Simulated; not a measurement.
**F on a Mo(100) slab cut from the Im-3m phase: a line through an energy map**

One line of a two-coordinate grid on F on a Mo(100) slab cut from the Im-3m phase (4 atoms of substrate and one adsorbate in a 1 × 1 cell): height of F5 above the plane of Mo4 is varied, at position of F5 along the first surface vector, from above Mo4 = 1.05 Å.

The COD entry's cell or inner coordinates are ideal or old and differ from later refinements, so a difference from it is no clean test against experiment.

Program: an electronic-structure code. Level of theory: DFT PBE, scalar-relativistic, plane waves, PAW. These are calculated values, not measurements.

3 further runs of the same task are left out: 3 set aside as unsound or not needed.

## Step 1: The structure to begin with

It takes space group Pm (No. 6, monoclinic). The conventional cell has a = 3.160 Å, b = 3.160 Å, c = 21.588 Å, α = 90.00°, β = 90.00°, γ = 90.00°. Around Mo (site symmetry m) lie 4 Mo at 2.74 Å. Mo (site symmetry m) has 9 Mo at 2.74 to 3.01 Å as nearest neighbours. Mo (site symmetry m) has 8 Mo at 2.63 to 2.77 Å as nearest neighbours. Mo (site symmetry m) has 1 F at 1.66 Å as nearest neighbours. F (site symmetry m) has 1 Mo at 1.66 Å as nearest neighbours.

As a file:

```
Mo F
1.0
     3.16047    0.00000    0.00000
     0.00000    3.16047    0.00000
     0.00000    0.00000   21.58839
Mo F
4 1
Direct
  0.50000 0.50000 0.18528
  0.00000 0.00000 0.25848
  0.50000 0.50000 0.33403
  0.00000 0.00000 0.39782
  0.33333 0.00000 0.45712
```

This is the geometry of the first run shown, built on a cell relaxed beforehand with the same method.

## Step 2: Plan of the line

Atoms count from 1 in the order of the input.

F is moved along a line over the surface and along the normal, above a rigid substrate.

The axes are (1) position of F5 along the first surface vector, from above Mo4: 6 values from 0.00 to 2.63 Å, periodic; (2) height of F5 above the plane of Mo4: 8 values from 0.95 to 3.87 Å.

Nothing else is relaxed. Points are written as (first, second).

## Step 3: Point (1.05 Å, 1.28 Å)

The cell repeats along c, and a dipole correction in the vacuum removes the field between the copies.

input.yaml

```yaml
crystal:
  lattice:
    - [3.1604678736, 0.0, 0.0]
    - [0.0, 3.1604678736, 0.0]
    - [0.0, 0.0, 21.5883895098]
  atoms:
    - { symbol: Mo, position: [0.5, 0.5, 0.18528478] }
    - { symbol: Mo, position: [0.0, 0.0, 0.2584831042] }
    - { symbol: Mo, position: [0.5, 0.5, 0.3340309611] }
    - { symbol: Mo, position: [0.0, 0.0, 0.3978244651] }
    - { symbol: F, position: [0.3333333333, 0.0, 0.4571155947], spin: 1.0 }
basis:
  ecutwfc: 420
kpoints:
  mp_grid: { grid: [8, 8, 1] }
hamiltonian:
  xc: pbe
  pseudopotentials: { kind: paw, paw: { folder: soft_1 } }
scf:
  occupations: { method: gaussian, width: 0.1 }
output:
  forces: true
  eigenvalues: true
  populations: true
magnetization:
  spin_polarized: true
efield:
  axis: 3
  dipole_correction: true
  ramp_width: 0.04
```

Launch:

```console
dft run input.yaml --threads 1 --pin off --max-ram 3072MiB --backend cpu --events-out ev --progress --plain --runs-dir out
```

The log of the run (excerpt; [...] marks lines left out):

```text
Warning: RAYON_NUM_THREADS=1 ignored (pool sized by the plan → 1); use --threads N
[...]
Pseudopotentials: kind: paw
Pseudopotential: Mo, paw, valence charge 14, recommended cutoff 420 eV (normal), <dir>
Pseudopotential: F, paw, valence charge 7, recommended cutoff 420 eV (normal), <dir>
Functional definition: PBE
[...]
Crystal: 5 atoms, lattice volume = 215.637 Å³
Basis set: ecut = 420 eV, 4241 PW (Γ), exchange–correlation on 48×48×300 points (8 copies of the dense FFT grid, shifted against one another)
Bands: 39, of which v1, the nominal top of the filled ones, is band 32 counted from 1 (31 counted from 0)
Symmetry: 2 space group operations
k-points: 25 of 64 (time reversal used)
[...]
Starting moments: Σ|m| = 1 μB on 1 of 5 sites
[...]
WARN: the starting moments were not kept: the SCF closed with an absolute magnetisation of 6.1e-5 μB, where they sum to 1 μB in size (1 site). That is at most 0.1 of that sum. Measured as dr2_m measures the in/out step, that magnetisation stands 3.7e-10 eV from none, at or under the [...]
Entropy (-TS):   -0.014963 eV (-2.993 meV/atom)
Fermi energy:    3.855924 eV
Dipole field:    D = 0.000675 V/Å  (p = 0.000805 e·Å, saw-weighted, corrected)
Work function:   Φ+ = 3.8435 eV   Φ− = 3.8581 eV
Levels:          The Fermi level and band energies are counted from a zero that moves with the ramp; work functions are not
[...]
--- Forces (eV/Å), atoms counted from 1 ---
  atom   1  Mo    -0.03201795     0.00000000     1.90441671
  atom   2  Mo     0.01455185     0.00000000    -2.07912187
  atom   3  Mo    -0.37490278     0.00000000    -1.95115961
  atom   4  Mo    -6.17226156     0.00000000    -8.10794704
  atom   5  F      6.56463212     0.00000000    10.23382168
[...]
--- Band table (eV; the first three rows and the last of 50) ---
[...]
--- Löwdin populations: 5 sites ---
  site symbol       q [e]    m [muB]
     0     Mo     14.0055    -0.0000
     1     Mo     13.8527     0.0000
     2     Mo     13.9278    -0.0000
     3     Mo     13.5698     0.0000
     4      F      7.3063     0.0000
  spilling = 0.005365 (of n_electrons = 63.000000)
```

It took 20 s on 1 thread of AMD EPYC 9R45 (Zen 5), shared host; peak memory 0.62 GiB.

Read from this run: work function 3.84 eV.

## Step 4: Point (1.05 Å, 1.61 Å)

Edit input.yaml of step 3 so:

```diff
@@ -10,3 +10,3 @@
     - { symbol: Mo, position: [0.0, 0.0, 0.3978244651] }
-    - { symbol: F, position: [0.3333333333, 0.0, 0.4571155947], spin: 1.0 }
+    - { symbol: F, position: [0.3333333333, 0.0, 0.4724015891], spin: 1.0 }
 basis:
```

Launch:

```console
dft run input.yaml --threads 1 --pin off --max-ram 3072MiB --backend cpu --events-out ev --progress --plain --runs-dir out
```

The log of the run:

```text
Warning: RAYON_NUM_THREADS=1 ignored (pool sized by the plan → 1); use --threads N
Engine: dft, x86_64-unknown-linux-gnu
[... 4 set-up lines as earlier in the session ...]
  parameter kappa = 0.804
  parameter beta = 0.06672455060314922
  exchange = pbe_x(kappa = kappa, mu = beta*pi^2/3)
  correlation = pbe_c(beta = beta)
Crystal: 5 atoms, lattice volume = 215.637 Å³
Basis set: ecut = 420 eV, 4241 PW (Γ), exchange–correlation on 48×48×300 points (8 copies of the dense FFT grid, shifted against one another)
Bands: 39, of which v1, the nominal top of the filled ones, is band 32 counted from 1 (31 counted from 0)
[... 1 set-up line as earlier in the session ...]
k-points: 25 of 64 (time reversal used)
Non-local potential: Mo, projectors of the file, l = 0: 3, l = 1: 2, l = 2: 2, l = 3: 1
Non-local potential: F, projectors of the file, l = 0: 2, l = 1: 2, l = 2: 1
PAW form: soft (Blöchl's): semilocal exchange-correlation on the pseudo side does not see the compensation charge
PAW one-centre angular grid: Mo, 590 points (default); XC on 64 Gauss nodes
PAW one-centre angular grid: F, 110 points (default); XC on 64 Gauss nodes
Initial density: superposition of atomic densities (neutral atoms: chi_scale 0, normalization atom)
Starting moments: Σ|m| = 1 μB on 1 of 5 sites
Initial wavefunctions: pseudopotential atomic-orbital guess
Functional: x = pbe(κ = 0.804, μ = 0.2195149727645171), c = pbe(β = 0.06672455060314922)
SCF iter   1: F=—  HF=-20632.335446 eV  |F-HF|=—  |Δ(HF+E_count)|=         —  Δρ=4.72e-2 (↑3.42e-2 ↓4.72e-2)  dr2=3.02e1  dr2_m=1.08e0  M=0.015 μB ∫|m|=0.133 μB  β_m=0.30  ethr=3.10e-3  p=0.000 e·Å  D=3.42e-8 V/Å  ΔV_dip=-0.00 eV  dr2_dipole=2.59e0  V_vac-E_F(+/−)=6.02/6.02 eV  ⟨swp⟩=8.9  Hψ=9838  notcnv=0
Mixer restart at iter 1: flushing history
efield: sawtooth ramp at fractional position 0.8088 (placed from the atoms, in the widest stretch of the axis that holds none; the zero of the levels goes with the place), width 0.0400; the density the first Hamiltonian is built on has a dipole p = 0.000 e·Å; the dipole correction subtracts the counter field D = 3.42e-8 V/Å, which shifts the + side's vacuum level by -0.00 eV against the − side's; the planar-averaged density in the ramp window peaks in size at 6.1e-7 e/Å³
preconditioner: auto → LDOS  [metal: Δε(μ)=0.008 eV  Ē_g=4.882 eV  σ=0.100 eV  W_gap=0.04  n_scr=42 (ndim 8)  ℏωp=13.6 eV  f_vac=0.577  D(μ)=3.33/eV (n_scr^D=10)]
spin=Collinear: LDOS preconditioning applied to the charge; magnetization (m = ρ↑ − ρ↓) channel mixes plain (no charge-response kernel on spin).
SCF iter   2: F=—  HF=-20629.981189 eV  |F-HF|=—  |Δ(HF+E_count)|=    2.35e0  Δρ=2.69e-2 (↑2.25e-2 ↓2.69e-2)  dr2=5.60e0  dr2_m=5.56e-1  M=0.017 μB ∫|m|=0.110 μB  β_m=0.45  ethr=3.10e-3  p=-0.070 e·Å  D=-5.91e-2 V/Å  ΔV_dip=1.28 eV  dr2_dipole=3.61e-1  V_vac-E_F(+/−)=5.92/4.64 eV  ⟨swp⟩=4.0  Hψ=4976  notcnv=0  defer=90
density mixer auto → msr1: a metal under ldos (density of states about μ 1.77 of a free-electron gas's, 42 screened modes)
SCF iter   3: F=—  HF=-20629.505022 eV  |F-HF|=—  |Δ(HF+E_count)|=   4.76e-1  Δρ=1.03e-2 (↑1.03e-2 ↓8.14e-3)  dr2=3.05e-1  dr2_m=9.42e-2  M=0.008 μB ∫|m|=0.062 μB  β_m=0.65  ethr=3.10e-3  p=-0.158 e·Å  D=-1.32e-1 V/Å  ΔV_dip=2.86 eV  dr2_dipole=6.26e-2  V_vac-E_F(+/−)=6.35/3.49 eV  ⟨swp⟩=3.6  Hψ=4340  notcnv=0  defer=93
SCF iter   4: F=—  HF=-20629.517102 eV  |F-HF|=—  |Δ(HF+E_count)|=   1.21e-2  Δρ=2.84e-3 (↑2.84e-3 ↓2.18e-3)  dr2=5.88e-2  dr2_m=6.08e-3  M=0.002 μB ∫|m|=0.017 μB  β_m=0.63  ethr=4.83e-4  p=-0.143 e·Å  D=-1.20e-1 V/Å  ΔV_dip=2.59 eV  dr2_dipole=2.33e-4  V_vac-E_F(+/−)=6.48/3.89 eV  ⟨swp⟩=2.5  Hψ=3129  notcnv=0  defer=93
SCF iter   5: F=—  HF=-20629.509375 eV  |F-HF|=—  |Δ(HF+E_count)|=   7.73e-3  Δρ=7.32e-4 (↑5.60e-4 ↓7.32e-4)  dr2=2.75e-3  dr2_m=3.02e-4  M=0.000 μB ∫|m|=0.008 μB  β_m=0.64  ethr=9.34e-5  p=-0.150 e·Å  D=-1.26e-1 V/Å  ΔV_dip=2.73 eV  dr2_dipole=4.18e-4  V_vac-E_F(+/−)=6.56/3.83 eV  ⟨swp⟩=2.5  Hψ=3063  notcnv=0  defer=94
SCF iter   6: F=—  HF=-20629.509671 eV  |F-HF|=—  |Δ(HF+E_count)|=   2.96e-4  Δρ=2.37e-4 (↑2.37e-4 ↓2.19e-4)  dr2=5.92e-4  dr2_m=1.89e-5  M=0.000 μB ∫|m|=0.004 μB  β_m=0.65  ethr=4.36e-6  p=-0.149 e·Å  D=-1.25e-1 V/Å  ΔV_dip=2.69 eV  dr2_dipole=7.38e-5  V_vac-E_F(+/−)=6.53/3.84 eV  ⟨swp⟩=3.3  Hψ=3740  notcnv=0  defer=94
SCF iter   7: F=—  HF=-20629.509769 eV  |F-HF|=—  |Δ(HF+E_count)|=   9.72e-5  Δρ=1.02e-4 (↑9.22e-5 ↓1.02e-4)  dr2=6.15e-5  dr2_m=5.56e-6  M=0.000 μB ∫|m|=0.002 μB  β_m=0.81  ethr=9.39e-7  p=-0.148 e·Å  D=-1.25e-1 V/Å  ΔV_dip=2.69 eV  dr2_dipole=5.98e-6  V_vac-E_F(+/−)=6.53/3.84 eV  ⟨swp⟩=2.1  Hψ=2581  notcnv=0  defer=94
SCF iter   8: F=—  HF=-20629.509818 eV  |F-HF|=—  |Δ(HF+E_count)|=   4.94e-5  Δρ=5.01e-5 (↑4.84e-5 ↓5.01e-5)  dr2=5.04e-5  dr2_m=2.95e-7  M=0.000 μB ∫|m|=0.001 μB  β_m=0.69  ethr=9.76e-8  p=-0.148 e·Å  D=-1.24e-1 V/Å  ΔV_dip=2.69 eV  dr2_dipole=5.56e-6  V_vac-E_F(+/−)=6.53/3.84 eV  ⟨swp⟩=2.8  Hψ=3764  notcnv=0  defer=94
SCF iter   9: F=—  HF=-20629.509817 eV  |F-HF|=—  |Δ(HF+E_count)|=   7.09e-7  Δρ=9.71e-6 (↑9.18e-6 ↓9.71e-6)  dr2=1.68e-6  dr2_m=1.74e-8  M=0.000 μB ∫|m|=0.001 μB  β_m=0.71  ethr=7.99e-8  p=-0.148 e·Å  D=-1.24e-1 V/Å  ΔV_dip=2.69 eV  dr2_dipole=1.50e-9  V_vac-E_F(+/−)=6.53/3.84 eV  ⟨swp⟩=2.0  Hψ=2202  notcnv=0  defer=94
SCF iter  10: F=—  HF=-20629.509818 eV  |F-HF|=—  |Δ(HF+E_count)|=   1.08e-6  Δρ=4.20e-6 (↑4.20e-6 ↓3.86e-6)  dr2=1.41e-7  dr2_m=3.57e-9  M=0.000 μB ∫|m|=0.001 μB  β_m=0.72  ethr=2.67e-9  p=-0.148 e·Å  D=-1.24e-1 V/Å  ΔV_dip=2.69 eV  dr2_dipole=2.37e-9  V_vac-E_F(+/−)=6.53/3.84 eV  ⟨swp⟩=2.2  Hψ=2965  notcnv=0  defer=94
SCF iter  11: F=—  HF=-20629.509818 eV  |F-HF|=—  |Δ(HF+E_count)|=   1.21e-7  Δρ=1.67e-6 (↑1.67e-6 ↓1.42e-6)  dr2=1.93e-8  dr2_m=1.89e-9  M=0.000 μB ∫|m|=0.000 μB  β_m=0.79  ethr=2.23e-10  p=-0.148 e·Å  D=-1.24e-1 V/Å  ΔV_dip=2.68 eV  dr2_dipole=1.37e-10  V_vac-E_F(+/−)=6.53/3.84 eV  ⟨swp⟩=3.0  Hψ=3954  notcnv=0  defer=94
SCF iter  12: F=—  HF=-20629.509818 eV  |F-HF|=—  |Δ(HF+E_count)|=   4.54e-8  Δρ=8.98e-7 (↑8.98e-7 ↓7.97e-7)  dr2=3.31e-9  dr2_m=1.02e-9  M=0.000 μB ∫|m|=0.000 μB  β_m=0.89  ethr=3.07e-11  p=-0.148 e·Å  D=-1.24e-1 V/Å  ΔV_dip=2.68 eV  dr2_dipole=1.29e-10  V_vac-E_F(+/−)=6.53/3.84 eV  ⟨swp⟩=2.8  Hψ=3306  notcnv=0  defer=94
SCF iter  13: F=—  HF=-20629.509819 eV  |F-HF|=—  |Δ(HF+E_count)|=   1.01e-8  Δρ=5.57e-7 (↑5.29e-7 ↓5.57e-7)  dr2=6.69e-10  dr2_m=4.87e-10  M=0.000 μB ∫|m|=0.000 μB  β_m=0.95  ethr=5.25e-12  p=-0.148 e·Å  D=-1.24e-1 V/Å  ΔV_dip=2.68 eV  dr2_dipole=8.15e-11  V_vac-E_F(+/−)=6.53/3.84 eV  ⟨swp⟩=2.9  Hψ=3432  notcnv=0  defer=94
SCF iter  14: F=—  HF=-20629.509819 eV  |F-HF|=—  |Δ(HF+E_count)|=   1.84e-9  Δρ=4.88e-7 (↑3.53e-7 ↓4.88e-7)  dr2=5.69e-10  dr2_m=2.58e-10  M=0.000 μB ∫|m|=0.000 μB  β_m=0.97  ethr=1.06e-12  p=-0.148 e·Å  D=-1.24e-1 V/Å  ΔV_dip=2.68 eV  dr2_dipole=1.29e-11  V_vac-E_F(+/−)=6.53/3.84 eV  ⟨swp⟩=9.4  Hψ=8606  notcnv=0
SCF iter  15: F=—  HF=-20629.509819 eV  |F-HF|=—  |Δ(HF+E_count)|=  8.73e-10  Δρ=3.01e-7 (↑3.01e-7 ↓1.99e-7)  dr2=2.35e-10  dr2_m=7.34e-11  M=0.000 μB ∫|m|=0.000 μB  β_m=0.96  ethr=1.00e-12  p=-0.148 e·Å  D=-1.24e-1 V/Å  ΔV_dip=2.68 eV  dr2_dipole=3.23e-14  V_vac-E_F(+/−)=6.53/3.84 eV  ⟨swp⟩=3.0  Hψ=4275  notcnv=0
SCF iter  16: F=-20629.509819 eV  HF=-20629.509819 eV  |F-HF|=4.73e-11  |Δ(HF+E_count)|=  3.24e-10  Δρ=1.59e-7 (↑1.59e-7 ↓1.28e-7)  dr2=1.53e-10  dr2_m=1.38e-11  M=0.000 μB ∫|m|=0.000 μB  ethr=1.00e-12  p=-0.148 e·Å  D=-1.24e-1 V/Å  ΔV_dip=2.68 eV  dr2_dipole=4.44e-12  V_vac-E_F(+/−)=6.53/3.84 eV  ⟨swp⟩=2.9  Hψ=3747  notcnv=0
SCF 1 converged in 16 iterations: F = -20629.509819 eV  dr2 = 1.53e-10
WARN: the starting moments were not kept: the SCF closed with an absolute magnetisation of 2.3e-5 μB, where they sum to 1 μB in size (1 site). That is at most 0.1 of that sum. Measured as dr2_m measures the in/out step, that magnetisation stands 4.6e-11 eV from none, at or under the dr2_threshold of 1.0e-7 eV: it is no larger than a step whose dr2_m would equal this threshold. The system may hold no moment; this SCF shows only that its start led to no more than that. To try another start: raise the starting moments (crystal.atoms[].spin, magnetization.per_species, magnetization.initial_magnetization, or on a non-collinear deck that types none of these the spinor_matrix: blocks that start its atoms; where the total moment is fixed, keep their sum and leave initial_magnetization as it is; typed ones take the place of any that the run laid by itself, positive ones on a crystal's lanthanoids without a Hubbard term where scf.initial_density.shell_occupations: [] is typed) or, if the notice of its spin-set hold's release reads "site moments contracting" or "site moments show no strong build", lengthen the hold (scf.mixing.spin_hold: { on: { confirm: 4 } }). Each may lead to a state that holds a moment. A second SCF, from the converged charge density, with the starting moments and any scf.initial_density.shell_occupations laid on it anew, would have followed, and was not run: the deck does not ask for one (magnetization.retry_lost_moments is false, the default). To let it run, set magnetization.retry_lost_moments: true and run the deck again, where that key's refused combinations let it; where memory then withholds it, that run's warning says so.
SCF converged after 16 iterations
Magnetization: 0.0000 μB (31.5000 up, 31.5000 down)
Absolute magnetization: 0.0000 μB (∫|ρ↑−ρ↓|, with the PAW one-centre terms)
Spin contamination: 0.0000 ħ² per cell (⟨S²⟩ above its minimum at these occupations)
Per-site moments (μB) at R_I (Å): [(7.835609930718808e-6, 1.1290312542858825), (-4.149047356648461e-6, 1.1290312542858825), (2.6325573823545496e-6, 1.0828384840602445), (-1.7879267614317455e-6, 0.7936675472498871), (-7.098160885928864e-8, 0.7936675472498871)]
Free energy (F): -20629.509819 eV
Harris-Foulkes:  -20629.509819 eV  (|F-HF|=4.73e-11)
Internal energy: -20629.491331 eV  (E = F + TS)
E sigma→0 (E₀):  -20629.500575 eV
Entropy (-TS):   -0.018487 eV (-3.697 meV/atom)
Fermi energy:    2.831378 eV
Dipole field:    D = -0.124347 V/Å  (p = -0.148182 e·Å, saw-weighted, corrected)
Work function:   Φ+ = 6.5271 eV   Φ− = 3.8426 eV
Levels:          The Fermi level and band energies are counted from a zero that moves with the ramp; work functions are not
--- Per-component energies (eV) ---
  E_band       = -1278.546120
  E_kinetic    = 1878.712732
  E_local      = -61977.756906  (includes V_loc(G=0)·N_el)
  E_nonlocal   = 683.777363
  E_hartree    = 29910.999337
  E_xc         = -776.628422
  E_vxc        = -970.365413  (∫ρ·V_xc dr)
  E_paw        = -13052.576354  (= ΣΔE_a)
  E_vpaw       = -712.377444  (= ΣTr[D̂ρ^β])
  E_aug_tail   = 0.000873  (compensation charges beyond the density's cutoff)
  E_efield     = 0.009213  (sawtooth field / dipole correction)
  E_vefield    = -2.536049  (∫n·V_field dr)
  E_ewald      = 22703.970834
  E_smearing   = -0.018487  (= −TS)
  E_closure    = -0.000000  (closes the sum)
  Σ components = -20629.509819   (vs F -20629.509819, Δ=0.00e0)
--- Forces (eV/Å), atoms counted from 1 ---
  atom   1  Mo    -0.01902066     0.00000000     1.90304212
  atom   2  Mo     0.02707813     0.00000000    -2.10409688
  atom   3  Mo    -0.29461878     0.00000000    -1.26053625
  atom   4  Mo    -0.07248231     0.00000000     1.22841728
  atom   5  F      0.35904329     0.00000000     0.23316650
  max |Σ_I F_I| component: 7.23e-6 eV/Å
--- Band table (eV; the first three rows and the last of 50) ---
  k-point 0 ↑: bands = ["-58.4353", "-58.0661", "-57.8660", "-57.7208", "-32.8072", "-32.5860", "-32.5025", "-32.3405", "-32.1244", "-32.0966", "-32.0295", "-31.7245", "-31.6751", "-31.6475", "-31.5004", "-31.4924", "-20.6741", "-3.5680", "-2.7982", "-2.7674", "-1.8625", "-1.6960", "-1.4595", "-0.8646", "-0.3862", "0.2842", "1.7942", "1.8679", "1.8815", "2.1948", "2.4607", "2.5351", "2.8063", "3.2192", "3.6993", "3.7846", "4.1030", "5.0018", "5.2984"]
  k-point 1 ↑: bands = ["-58.4236", "-58.0570", "-57.8715", "-57.7252", "-32.8311", "-32.5783", "-32.5550", "-32.2942", "-32.2300", "-32.1077", "-31.8959", "-31.7976", "-31.7375", "-31.5693", "-31.5270", "-31.5203", "-20.6635", "-3.4004", "-2.7418", "-2.6473", "-1.9004", "-1.6615", "-1.2505", "-0.7513", "-0.0613", "0.2671", "1.2883", "1.5554", "1.7207", "2.3155", "2.5044", "2.6126", "2.9146", "3.0400", "3.9062", "4.2143", "4.2870", "4.7165", "5.0126"]
  k-point 2 ↑: bands = ["-58.3945", "-58.0320", "-57.8887", "-57.7362", "-32.9047", "-32.6664", "-32.5103", "-32.3533", "-32.2513", "-32.0672", "-31.8867", "-31.7970", "-31.7825", "-31.6222", "-31.5716", "-31.5099", "-20.6378", "-3.1675", "-2.7041", "-2.2991", "-2.1339", "-1.4169", "-0.6250", "-0.5320", "0.0215", "0.7201", "1.0166", "1.1544", "1.9431", "2.1554", "2.3265", "2.5381", "2.7410", "3.5613", "3.8297", "4.3284", "4.6045", "4.8492", "4.8787"]
  k-point 24 ↓: bands = ["-58.3291", "-57.9457", "-57.9255", "-57.7332", "-33.0297", "-32.9063", "-32.6290", "-32.4158", "-32.3885", "-32.0699", "-32.0054", "-31.9026", "-31.8474", "-31.8113", "-31.5645", "-31.5518", "-20.5548", "-3.1812", "-2.6964", "-2.6167", "-1.1697", "-1.1300", "-0.1151", "-0.1027", "0.4279", "0.5320", "0.7799", "0.8254", "1.8704", "2.1493", "4.4924", "4.5595", "4.6301", "4.9069", "4.9651", "5.1932", "5.3404", "5.4463", "5.6153"]
--- Löwdin populations: 5 sites ---
  site symbol       q [e]    m [muB]
     0     Mo     14.0072     0.0000
     1     Mo     13.8522    -0.0000
     2     Mo     13.9048     0.0000
     3     Mo     13.4948    -0.0000
     4      F      7.4125    -0.0000
  spilling = 0.005213 (of n_electrons = 63.000000)
```

It took 21 s on 1 thread of AMD EPYC 9R45 (Zen 5), shared host; peak memory 0.62 GiB.

Read from this run: work function 6.53 eV (top face), 3.84 eV (bottom face); dipole along +c -0.148 e·Å per cell.

[end of part 1 of 4]
